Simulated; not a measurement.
# CHBe (doublet): trial inputs and their diagnosis at distance C1–H3 = 2.435 Å

2 inputs are run for CHBe (doublet) as typed; the log has to tell whether the result can be used and what must change.

Method: the settings change from run to run; program: unnamed code, Gaussian basis.

33 further runs of the same task are left out: 14 for a known fault of the program, 15 that didn't finish, 4 set aside as unsound or not needed. Runs told in other sessions of the task aren't counted.

## (1) The system

The geometry derives from a PBE0/def2-TZVP stationary point (not a proven minimum). One bond is set to the value named and the two fragments are kept rigid.

3 atoms, charge 0, spin multiplicity 2.

Atoms are counted from 1 here; the program's logs count them from 0.

Bond lengths: C1–Be2 1.624 Å.

## (2) Attempt 1

The input, in.yaml:

```yaml
crystal:
  periodic: [false, false, false]
  atoms:
    - {symbol: C, position_ang: [0.000000, 0.000000, -0.270267]}
    - {symbol: Be, position_ang: [0.000000, 0.000000, -1.894467]}
    - {symbol: H, position_ang: [0.000000, 0.000000, 2.164733]}
basis:
  gaussian: {orbitals: 6-31G}
magnetization: {spin_polarized: false, initial_magnetization: 1}
correlation: {active_space: {ras: {orbitals: [3, 1, 14], electrons: 8, max_holes: 2, max_particles: 2}, fixed_orbitals: true}}
scf: {lower_state_search: full}
output: {forces: true}
```

On the command line:

```bash
$ dft run in.yaml --threads 1 --pin off --events-out ev --progress --plain --max-ram 2393MiB
```

The log of the run:

```text
Functional definition: HF
  name "HF"
  cite "Fock, Z. Phys. 61, 126 (1930) doi:10.1007/BF01340294"
  parent pbe
  exchange = exact_x
  correlation = 0
284 factors; integrals over basis functions are off by at most 2.1e-4 eV
mean field evaluation 1: about -1428.2964 eV, gradient 1.8e1 eV
mean field evaluation 2: about -1428.2978 eV, gradient 1.8e1 eV
mean field evaluation 4: about -1430.8183 eV, gradient 1.5e1 eV
mean field evaluation 8: about -1433.2173 eV, gradient 3.6e0 eV
mean field evaluation 16: about -1433.3491 eV, gradient 7.5e-3 eV
mean field evaluation 32: about -1430.3653 eV, gradient 9.2e0 eV
mean field evaluation 64: about -1429.4193 eV, gradient 1.8e-1 eV
mean field evaluation 96: about -1431.9048 eV, gradient 1.2e1 eV
mean field evaluation 128: about -1431.4132 eV, gradient 1.5e0 eV
mean field evaluation 160: about -1433.3491 eV, gradient 2.5e-4 eV
mean field evaluation 192: about -1430.2187 eV, gradient 3.9e0 eV
mean field evaluation 224: about -1431.4189 eV, gradient 1.4e-1 eV
mean field -1433.34905325 eV, -52.6746061479 hartree, gradient 2.4e-6 eV, S^2 0.750000; 15 other end points of the search recorded, 0 dependent functions left out
reference -1433.34905325 eV, -52.6746061479 hartree; 6, 5 occupied and 14, 15 virtual orbitals, 284 factors
Error: 8 electrons in 18 orbitals form no window around the highest filled level of the reference
```

Wall time 0.45 s (1 thread of AMD EPYC 7B13, shared host).

What is wrong: The run stopped with an error. The electron count of the restricted space is wrong. Fix: count the correlated electrons again.

## (3) Attempt 2

The input, in.yaml:

```yaml
crystal:
  periodic: [false, false, false]
  atoms:
    - {symbol: C, position_ang: [0.000000, 0.000000, -0.270267]}
    - {symbol: Be, position_ang: [0.000000, 0.000000, -1.894467]}
    - {symbol: H, position_ang: [0.000000, 0.000000, 2.164733]}
basis:
  gaussian: {orbitals: def2-SVPD}
magnetization: {spin_polarized: true, initial_magnetization: 9}
correlation: {method: ccsdt, electrons: outside_noble_gas, diis_vectors: 2}
scf: {omitted_lower_state_checks: [cluster_reference]}
```

Same command.

The log of the run, shortened:

```text
Functional definition: HF
  name "HF"
  cite "Fock, Z. Phys. 61, 126 (1930) doi:10.1007/BF01340294"
  parent pbe
[...]
751 factors; integrals over basis functions are off by at most 2.5e-7 eV
[...]
mean field -1312.95915940 eV, -48.2503591524 hartree, gradient 1.3e-6 eV, S^2 24.750005; 0 other end points of the search recorded, 0 dependent functions left out
reference -1312.95915940 eV, -48.2503591524 hartree; 10, 1 occupied and 30, 39 virtual orbitals, 751 factors
second order -0.72005509 eV of doubles, -0.00000000 eV of singles
cycle   1  -0.86430082 eV  change   -1.4e-1 eV  update   2.5e-2
[...]
cycle  10  -0.92031769 eV  change    1.8e-7 eV  update   7.1e-7
Total energy: -1313.87947710 eV, -48.2841802037 hartree
Checks for a lower state left out: cluster_reference
```

It took 4.1 s on 1 thread of AMD EPYC 7B13, shared host.

What is wrong: The run converged, which proves nothing about the input. Far too many unpaired electrons are asked for. Its energy belongs to the state of multiplicity 10, not to the doublet that was meant. To mend it, set initial_magnetization to that of the wanted state.

## (4) Summary

```
attempt                   level                ended                                                cause    time
      1              CISD/6-31G  stopped by an error  the electron count of the restricted space is wrong  0.45 s
      2  CCSDT on UHF/def2-SVPD            converged        far too many unpaired electrons are asked for   4.1 s
```

1 stopped by an error, 1 converged. The input that converges on a wrong geometry or spin is the dangerous one: no error points at it, so geometry and ⟨S²⟩ have to be checked.
